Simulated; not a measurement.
**GaSb: W on a Ga site**

Aim: put W on a Ga site into a supercell of GaSb (F-43m host), relax it, and see where its spin, its levels and any extra charge sit.

The COD entry's cell or inner coordinates are ideal or old and differ from later refinements, so a difference from it is no clean test against experiment.

Computed with an electronic-structure code (DFT PBE, scalar-relativistic, plane waves, PAW, unless a step's input says otherwise).

### 1 The structure to begin with

It takes space group F-43m (No. 216, cubic). The conventional cell has a = 6.118 Å, b = 6.118 Å, c = 6.118 Å, α = 90.00°, β = 90.00°, γ = 90.00°. Ga (site symmetry -43m) is surrounded by 4 Sb at 2.65 Å. Around Sb (site symmetry -43m) lie 4 Ga at 2.65 Å.

As a file:

```cif
data_structure
_symmetry_space_group_name_H-M 'F-43m'
_symmetry_Int_Tables_number 216
_cell_length_a 6.1180
_cell_length_b 6.1180
_cell_length_c 6.1180
_cell_angle_alpha 90.000
_cell_angle_beta 90.000
_cell_angle_gamma 90.000
_cell_volume 229.00
loop_
_atom_site_label
_atom_site_type_symbol
_atom_site_symmetry_multiplicity
_atom_site_Wyckoff_symbol
_atom_site_fract_x
_atom_site_fract_y
_atom_site_fract_z
_atom_site_occupancy
Ga1 Ga 4 a 0.00000 0.00000 0.00000 1
Sb1 Sb 4 c 0.25000 0.75000 0.75000 1
```

The runs take a perfect supercell of 54 atoms; the defect goes to fractional position (0.000, 0.000, 0.000).

### 2 The perfect supercell

The input, input.yaml:

```yaml
crystal:
  lattice:
    - [0.0, 9.177, 9.177]
    - [9.177, 0.0, 9.177]
    - [9.177, 9.177, 0.0]
  atoms:
    - { symbol: Ga, position: [0.0, 0.0, 0.0] }
    - { symbol: Ga, position: [0.0, 0.0, 0.333333] }
    - { symbol: Ga, position: [0.0, 0.0, 0.666667] }
    - { symbol: Ga, position: [0.0, 0.333333, 0.0] }
    - { symbol: Ga, position: [0.0, 0.333333, 0.333333] }
    - { symbol: Ga, position: [0.0, 0.333333, 0.666667] }
    - { symbol: Ga, position: [0.0, 0.666667, 0.0] }
    - { symbol: Ga, position: [0.0, 0.666667, 0.333333] }
    - { symbol: Ga, position: [0.0, 0.666667, 0.666667] }
    - { symbol: Ga, position: [0.333333, 0.0, 0.0] }
    - { symbol: Ga, position: [0.333333, 0.0, 0.333333] }
    - { symbol: Ga, position: [0.333333, 0.0, 0.666667] }
    - { symbol: Ga, position: [0.333333, 0.333333, 0.0] }
    - { symbol: Ga, position: [0.333333, 0.333333, 0.333333] }
    - { symbol: Ga, position: [0.333333, 0.333333, 0.666667] }
    - { symbol: Ga, position: [0.333333, 0.666667, 0.0] }
    - { symbol: Ga, position: [0.333333, 0.666667, 0.333333] }
    - { symbol: Ga, position: [0.333333, 0.666667, 0.666667] }
    - { symbol: Ga, position: [0.666667, 0.0, 0.0] }
    - { symbol: Ga, position: [0.666667, 0.0, 0.333333] }
    - { symbol: Ga, position: [0.666667, 0.0, 0.666667] }
    - { symbol: Ga, position: [0.666667, 0.333333, 0.0] }
    - { symbol: Ga, position: [0.666667, 0.333333, 0.333333] }
    - { symbol: Ga, position: [0.666667, 0.333333, 0.666667] }
    - { symbol: Ga, position: [0.666667, 0.666667, 0.0] }
    - { symbol: Ga, position: [0.666667, 0.666667, 0.333333] }
    - { symbol: Ga, position: [0.666667, 0.666667, 0.666667] }
    - { symbol: Sb, position: [0.083333, 0.083333, 0.083333] }
    - { symbol: Sb, position: [0.083333, 0.083333, 0.416667] }
    - { symbol: Sb, position: [0.083333, 0.083333, 0.75] }
    - { symbol: Sb, position: [0.083333, 0.416667, 0.083333] }
    - { symbol: Sb, position: [0.083333, 0.416667, 0.416667] }
    - { symbol: Sb, position: [0.083333, 0.416667, 0.75] }
    - { symbol: Sb, position: [0.083333, 0.75, 0.083333] }
    - { symbol: Sb, position: [0.083333, 0.75, 0.416667] }
    - { symbol: Sb, position: [0.083333, 0.75, 0.75] }
    - { symbol: Sb, position: [0.416667, 0.083333, 0.083333] }
    - { symbol: Sb, position: [0.416667, 0.083333, 0.416667] }
    - { symbol: Sb, position: [0.416667, 0.083333, 0.75] }
    - { symbol: Sb, position: [0.416667, 0.416667, 0.083333] }
    - { symbol: Sb, position: [0.416667, 0.416667, 0.416667] }
    - { symbol: Sb, position: [0.416667, 0.416667, 0.75] }
    - { symbol: Sb, position: [0.416667, 0.75, 0.083333] }
    - { symbol: Sb, position: [0.416667, 0.75, 0.416667] }
    - { symbol: Sb, position: [0.416667, 0.75, 0.75] }
    - { symbol: Sb, position: [0.75, 0.083333, 0.083333] }
    - { symbol: Sb, position: [0.75, 0.083333, 0.416667] }
    - { symbol: Sb, position: [0.75, 0.083333, 0.75] }
    - { symbol: Sb, position: [0.75, 0.416667, 0.083333] }
    - { symbol: Sb, position: [0.75, 0.416667, 0.416667] }
    - { symbol: Sb, position: [0.75, 0.416667, 0.75] }
    - { symbol: Sb, position: [0.75, 0.75, 0.083333] }
    - { symbol: Sb, position: [0.75, 0.75, 0.416667] }
    - { symbol: Sb, position: [0.75, 0.75, 0.75] }
basis:
  ecutwfc: 420
  fft_grid_basis: typed
kpoints:
  mp_grid: { grid: [1, 1, 1] }
hamiltonian:
  xc: pbe
  pseudopotentials: { kind: paw }
scf:
  occupations: { method: gaussian, width: 0.05 }
output:
  forces: true
  stress: false
  eigenvalues: true
  bader: false
  write_density: true
  volumetric_format: npy
```

Command:

```bash
dft run input.yaml --threads 8 --pin off --max-ram 16384MiB --backend cpu --events-out ev --progress --plain --runs-dir out
```

What it wrote, cut to the lines that bear on the results:

```text
Warning: the atoms were moved onto the symmetric positions of the space group found under crystal.symmetry.tolerance 1.0e-5 (fractional; no operation is sought that the atoms, as they stand in a round, miss by more than twice it, and no atom is moved by as much as it), and the run uses [...]
Warning: RAYON_NUM_THREADS=8 ignored (pool sized by the plan → 8); use --threads N
[...]
Pseudopotentials: kind: paw
Pseudopotential: Ga, paw, valence charge 13, recommended cutoff 420 eV (normal), Ga.paw
Pseudopotential: Sb, paw, valence charge 15, recommended cutoff 420 eV (normal), Sb.paw
Functional definition: PBE
[...]
Crystal: 54 atoms, lattice volume = 1545.725 Å³
Basis set: ecut = 420 eV, 30395 PW (Γ), exchange–correlation on 180×180×180 points (8 copies of the dense FFT grid, shifted against one another)
[...]
SCF iter   8: F=-277214.916381 eV  HF=-277214.916381 eV  |F-HF|=1.16e-9  |Δ(HF+E_count)|=   6.93e-7  Δρ=9.63e-7  dr2=1.48e-8  ethr=1.32e-11  ⟨swp⟩=10.0  Hψ=1830  notcnv=0
[...]
SCF converged after 8 iterations
Free energy (F): -277214.916381 eV
[...]
E sigma→0 (E₀):  -277214.873823 eV
Entropy (-TS):   -0.085116 eV (-1.576 meV/atom)
Fermi energy:    7.832210 eV
[...]
--- Forces (eV/Å), atoms counted from 1 ---
  atom   1  Ga    -0.00000000    -0.00000000    -0.00000000
  atom   2  Ga    -0.00000000    -0.00000000    -0.00000000
  atom   3  Ga    -0.00000000    -0.00000000    -0.00000000
  atom   4  Ga    -0.00000000    -0.00000000    -0.00000000
  atom   5  Ga    -0.00000000    -0.00000000    -0.00000000
  atom   6  Ga    -0.00000000    -0.00000000    -0.00000000
  atom   7  Ga    -0.00000000    -0.00000000    -0.00000000
  atom   8  Ga    -0.00000000    -0.00000000    -0.00000000
[...]
--- Band table (eV) ---
[...]
```

Wall time 8.4 s (8 threads of Arm Neoverse V2, shared host); peak memory 2.2 GiB.

### 3 Relaxing the defect cell

Atoms within 3.2 Å of the site are nudged at random by about 0.03 Å, and the nearest get small starting moments, so that symmetry and spin can break.

input.yaml, as its differences from that of step 2:

```diff
@@ -6,3 +6,3 @@
   atoms:
-    - { symbol: Ga, position: [0.0, 0.0, 0.0] }
+    - { symbol: W, position: [-0.0021218994, 7.55941e-05, -0.0011528331], spin: 0.5 }
     - { symbol: Ga, position: [0.0, 0.0, 0.333333] }
@@ -33,5 +33,5 @@
     - { symbol: Ga, position: [0.666667, 0.666667, 0.666667] }
-    - { symbol: Sb, position: [0.083333, 0.083333, 0.083333] }
+    - { symbol: Sb, position: [0.0831751035, 0.0830051874, 0.0849197979], spin: 0.5 }
     - { symbol: Sb, position: [0.083333, 0.083333, 0.416667] }
-    - { symbol: Sb, position: [0.083333, 0.083333, 0.75] }
+    - { symbol: Sb, position: [0.0820742291, 0.0850659718, 0.7449836492], spin: 0.5 }
     - { symbol: Sb, position: [0.083333, 0.416667, 0.083333] }
@@ -39,3 +39,3 @@
     - { symbol: Sb, position: [0.083333, 0.416667, 0.75] }
-    - { symbol: Sb, position: [0.083333, 0.75, 0.083333] }
+    - { symbol: Sb, position: [0.0870867365, 0.7469108511, 0.0834668082], spin: 0.5 }
     - { symbol: Sb, position: [0.083333, 0.75, 0.416667] }
@@ -51,3 +51,3 @@
     - { symbol: Sb, position: [0.416667, 0.75, 0.75] }
-    - { symbol: Sb, position: [0.75, 0.083333, 0.083333] }
+    - { symbol: Sb, position: [0.7503461894, 0.0806655457, 0.0853933929], spin: 0.5 }
     - { symbol: Sb, position: [0.75, 0.083333, 0.416667] }
@@ -60,2 +60,4 @@
     - { symbol: Sb, position: [0.75, 0.75, 0.75] }
+magnetization:
+  spin_polarized: true
 basis:
@@ -73,5 +75,10 @@
   stress: false
-  eigenvalues: true
+  eigenvalues: false
   bader: false
-  write_density: true
+  write_density: false
   volumetric_format: npy
+  populations: true
+relax:
+  adjacent_minimum: "off"
+  max_steps: 30
+  f_tol: 0.05
```

Command:

```bash
dft run input.yaml --threads 8 --pin off --max-ram 16384MiB --backend cpu --events-out ev --progress --plain --runs-dir out
```

What it wrote:

```text
settings of this run that can trade accuracy for cost: output.eigenvalues: false. Do not mix this run's numbers with those of runs without the same settings; the input reference describes each key
Warning: RAYON_NUM_THREADS=8 ignored (pool sized by the plan → 8); use --threads N
Engine: dft, aarch64-unknown-linux-gnu
[... 1 set-up line as earlier in the session ...]
Pseudopotential: W, paw, valence charge 14, recommended cutoff 420 eV (normal), W.paw
[... 3 set-up lines as earlier in the session ...]
  parameter kappa = 0.804
  parameter beta = 0.06672455060314922
  exchange = pbe_x(kappa = kappa, mu = beta*pi^2/3)
  correlation = pbe_c(beta = beta)
Crystal: 54 atoms, lattice volume = 1545.725 Å³
Basis set: ecut = 420 eV, 30395 PW (Γ), exchange–correlation on 180×180×180 points (8 copies of the dense FFT grid, shifted against one another)
Bands: 456, of which v1, the nominal top of the filled ones, is band 379 counted from 1 (378 counted from 0)
Symmetry: 1 space group operations
Space group: P1 (ITA 1), of the structure as read, at distance tolerance 1.2e-4 Å
Magnetic group: BNS 1.1 (UNI 1), of the structure as read, at distance tolerance 1.2e-4 Å
k-points: 1
Non-local potential: W, projectors of the file, l = 0: 3, l = 1: 2, l = 2: 2, l = 3: 1
Non-local potential: Ga, projectors of the file, l = 0: 2, l = 1: 2, l = 2: 3, l = 3: 1
Non-local potential: Sb, projectors of the file, l = 0: 2, l = 1: 2, l = 2: 2, l = 3: 2
PAW form: soft (Blöchl's): semilocal exchange-correlation on the pseudo side does not see the compensation charge
PAW one-centre angular grid: W, 590 points (default); XC on 64 Gauss nodes
PAW one-centre angular grid: Ga, 590 points (default); XC on 64 Gauss nodes
PAW one-centre angular grid: Sb, 590 points (default); XC on 64 Gauss nodes
Initial density: superposition of atomic densities (chi_scale 0.1, normalization cell, long waves kept (reshape's long-wave potential 0.16 eV rms))
Starting moments: Σ|m| = 2.5 μB on 5 of 54 sites
Initial wavefunctions: pseudopotential atomic-orbital guess
Functional: x = pbe(κ = 0.804, μ = 0.2195149727645171), c = pbe(β = 0.06672455060314922)
SCF iter   1: F=—  HF=-283816.303133 eV  |F-HF|=—  |Δ(HF+E_count)|=         —  Δρ=1.65e-2 (↑1.62e-2 ↓1.65e-2)  dr2=3.46e1  dr2_m=5.82e-2  M=1.000 μB ∫|m|=1.157 μB  β_m=0.30  ethr=3.10e-3  ⟨swp⟩=6.0  Hψ=3238  notcnv=0  defer=26
Mixer restart at iter 1: flushing history
preconditioner: auto → Kerker (q_TF=auto, 2.422 Å⁻¹)  [metal: Δε(μ)=0.003 eV  Ē_g=13.316 eV  σ=0.050 eV  W_gap=0.03  n_scr=338 (ndim 8)  ℏωp=20.7 eV  f_vac=0.006  D(μ)=22.55/eV (n_scr^D=112)]
spin=Collinear: Kerker preconditioning applied to the charge; magnetization (m = ρ↑ − ρ↓) channel mixes plain (no charge-response kernel on spin).
SCF iter   2: F=—  HF=-283815.584373 eV  |F-HF|=—  |Δ(HF+E_count)|=   7.19e-1  Δρ=1.30e-2 (↑1.26e-2 ↓1.30e-2)  dr2=2.13e1  dr2_m=3.85e-2  M=1.162 μB ∫|m|=1.234 μB  β_m=0.65  ethr=3.10e-3  ⟨swp⟩=2.0  Hψ=1054  notcnv=0  defer=66
preconditioner: auto → Resta (q_TF=auto, 2.422 Å⁻¹)  ε∞=3.4  [insulator: Δε(μ)=0.229 eV  Ē_g=13.424 eV  σ=0.050 eV  W_gap=0.55  n_scr=338 (ndim 8)  ℏωp=20.7 eV  f_vac=0.008  D(μ)=28.97/eV (n_scr^D=168)  ε∞_Penn≈3.4]
spin=Collinear: Resta preconditioning applied to the charge; magnetization (m = ρ↑ − ρ↓) channel mixes plain (no charge-response kernel on spin).
SCF iter   3: F=—  HF=-283814.463517 eV  |F-HF|=—  |Δ(HF+E_count)|=    1.12e0  Δρ=4.87e-3 (↑4.74e-3 ↓4.87e-3)  dr2=4.30e0  dr2_m=2.36e-3  M=0.997 μB ∫|m|=1.189 μB  β_m=0.65  ethr=2.82e-3  ⟨swp⟩=3.0  Hψ=1698  notcnv=0  defer=137
SCF iter   4: F=—  HF=-283814.977726 eV  |F-HF|=—  |Δ(HF+E_count)|=   5.14e-1  Δρ=2.06e-3 (↑2.06e-3 ↓1.89e-3)  dr2=2.86e-1  dr2_m=2.82e-3  M=1.334 μB ∫|m|=1.461 μB  β_m=0.70  ethr=5.69e-4  ⟨swp⟩=3.0  Hψ=1859  notcnv=0  defer=130
[... 130 lines left out ...]
    - { symbol: Sb, position: [0.08104314313036083, 0.08135386738021387, 0.08186602197440304] }
    - { symbol: Sb, position: [0.08278629624154596, 0.08276272798736725, 0.416908972284992] }
    - { symbol: Sb, position: [0.08127538982313295, 0.08214041897656352, 0.7537971806080316] }
    - { symbol: Sb, position: [0.08247088378740694, 0.4173809979566495, 0.08243858366626147] }
    - { symbol: Sb, position: [0.08268080961786672, 0.4174119649284038, 0.4171429631198789] }
    - { symbol: Sb, position: [0.08386958250987436, 0.41681306817345004, 0.7496373719601772] }
    - { symbol: Sb, position: [0.08213704592625382, 0.754664464850739, 0.08153095378461384] }
    - { symbol: Sb, position: [0.0839978779453105, 0.7496662817373678, 0.41670795001601274] }
    - { symbol: Sb, position: [0.08392598655744471, 0.749587137056914, 0.7495978264815522] }
    - { symbol: Sb, position: [0.41753477848189724, 0.0824081155587715, 0.08232387921444895] }
    - { symbol: Sb, position: [0.4175243403667154, 0.08245515633513625, 0.41747513863237384] }
    - { symbol: Sb, position: [0.41673761321789493, 0.08386214246788282, 0.7496973731537061] }
    - { symbol: Sb, position: [0.4176632607382353, 0.4168858910768732, 0.08261068612402916] }
    - { symbol: Sb, position: [0.4166000720336743, 0.4164669588920004, 0.41661746995297433] }
    - { symbol: Sb, position: [0.41657408745020685, 0.41647005299880324, 0.7503898307955396] }
    - { symbol: Sb, position: [0.4165763023402196, 0.7496077769944478, 0.08412097098288651] }
    - { symbol: Sb, position: [0.4166871548926306, 0.7502650007405811, 0.4165444940445965] }
    - { symbol: Sb, position: [0.41665719027147974, 0.7495709533327859, 0.7497902341921006] }
    - { symbol: Sb, position: [0.7547581737584987, 0.08208715737219324, 0.08135781056539743] }
    - { symbol: Sb, position: [0.7495170923106993, 0.08398386524513429, 0.4167147781091303] }
    - { symbol: Sb, position: [0.7494565714429852, 0.08399727533609369, 0.7498561110727013] }
    - { symbol: Sb, position: [0.7499112175276654, 0.41653131822473477, 0.08413976275134416] }
    - { symbol: Sb, position: [0.7503370170672401, 0.4166417485523815, 0.4164922551873048] }
    - { symbol: Sb, position: [0.7497667126995271, 0.41643449334593763, 0.7497133523742001] }
    - { symbol: Sb, position: [0.7497681123052942, 0.74909038314522, 0.08391564933091811] }
    - { symbol: Sb, position: [0.7497809751197488, 0.7493735628249849, 0.41700872105446474] }
    - { symbol: Sb, position: [0.7500136199498909, 0.7499562811902661, 0.7500162027894767] }
--- Löwdin populations: 54 sites ---
  site symbol       q [e]    m [muB]
     0      W     13.9138     1.0045
     1     Ga     13.2711     0.0385
     2     Ga     13.2716     0.0380
     3     Ga     13.2774     0.0273
     4     Ga     13.2561     0.0023
     5     Ga     13.2758     0.0296
     6     Ga     13.2773     0.0273
     7     Ga     13.2753     0.0300
     8     Ga     13.2436    -0.0051
     9     Ga     13.2756     0.0309
    10     Ga     13.2558     0.0023
    11     Ga     13.2771     0.0271
    12     Ga     13.2560     0.0023
    13     Ga     13.2560     0.0023
    14     Ga     13.2508     0.0018
    15     Ga     13.2713     0.0386
    16     Ga     13.2514     0.0015
    17     Ga     13.2513     0.0017
    18     Ga     13.2758     0.0305
    19     Ga     13.2769     0.0270
    20     Ga     13.2436    -0.0051
    21     Ga     13.2716     0.0382
    22     Ga     13.2515     0.0015
    23     Ga     13.2517     0.0016
    24     Ga     13.2435    -0.0051
    25     Ga     13.2511     0.0017
    26     Ga     13.2436    -0.0051
    27     Sb     14.7586    -0.0385
    28     Sb     14.6842    -0.0058
    29     Sb     14.7600    -0.0379
    30     Sb     14.6827    -0.0066
    31     Sb     14.6828    -0.0061
    32     Sb     14.7013     0.0169
    33     Sb     14.7594    -0.0382
    34     Sb     14.7008     0.0162
    35     Sb     14.7011     0.0162
    36     Sb     14.6843    -0.0065
    37     Sb     14.6837    -0.0064
    38     Sb     14.7011     0.0176
    39     Sb     14.6850    -0.0059
    40     Sb     14.7092     0.0008
    41     Sb     14.7092     0.0006
    42     Sb     14.7010     0.0172
    43     Sb     14.7091     0.0007
    44     Sb     14.7011     0.0164
    45     Sb     14.7590    -0.0383
    46     Sb     14.7015     0.0172
    47     Sb     14.7014     0.0167
    48     Sb     14.7008     0.0174
    49     Sb     14.7087     0.0008
    50     Sb     14.7010     0.0161
    51     Sb     14.7011     0.0178
    52     Sb     14.7015     0.0170
    53     Sb     14.7046    -0.0010
  spilling = 0.001571 (of n_electrons = 757.000000)
settings of this run that can trade accuracy for cost: output.eigenvalues: false. Do not mix this run's numbers with those of runs without the same settings; the input reference describes each key
```

Wall time 1.8 min (8 threads of Arm Neoverse V2, shared host); peak memory 3.9 GiB.

| step | energy from step 1 (eV) | largest force component (eV/Å) |
| --- | --- | --- |
| 1 | 0.000 | 0.681 |
| 2 | 0.258 | 1.576 |
| 3 | -0.174 | 0.044 |

(Part 1 of 4 ends here.)
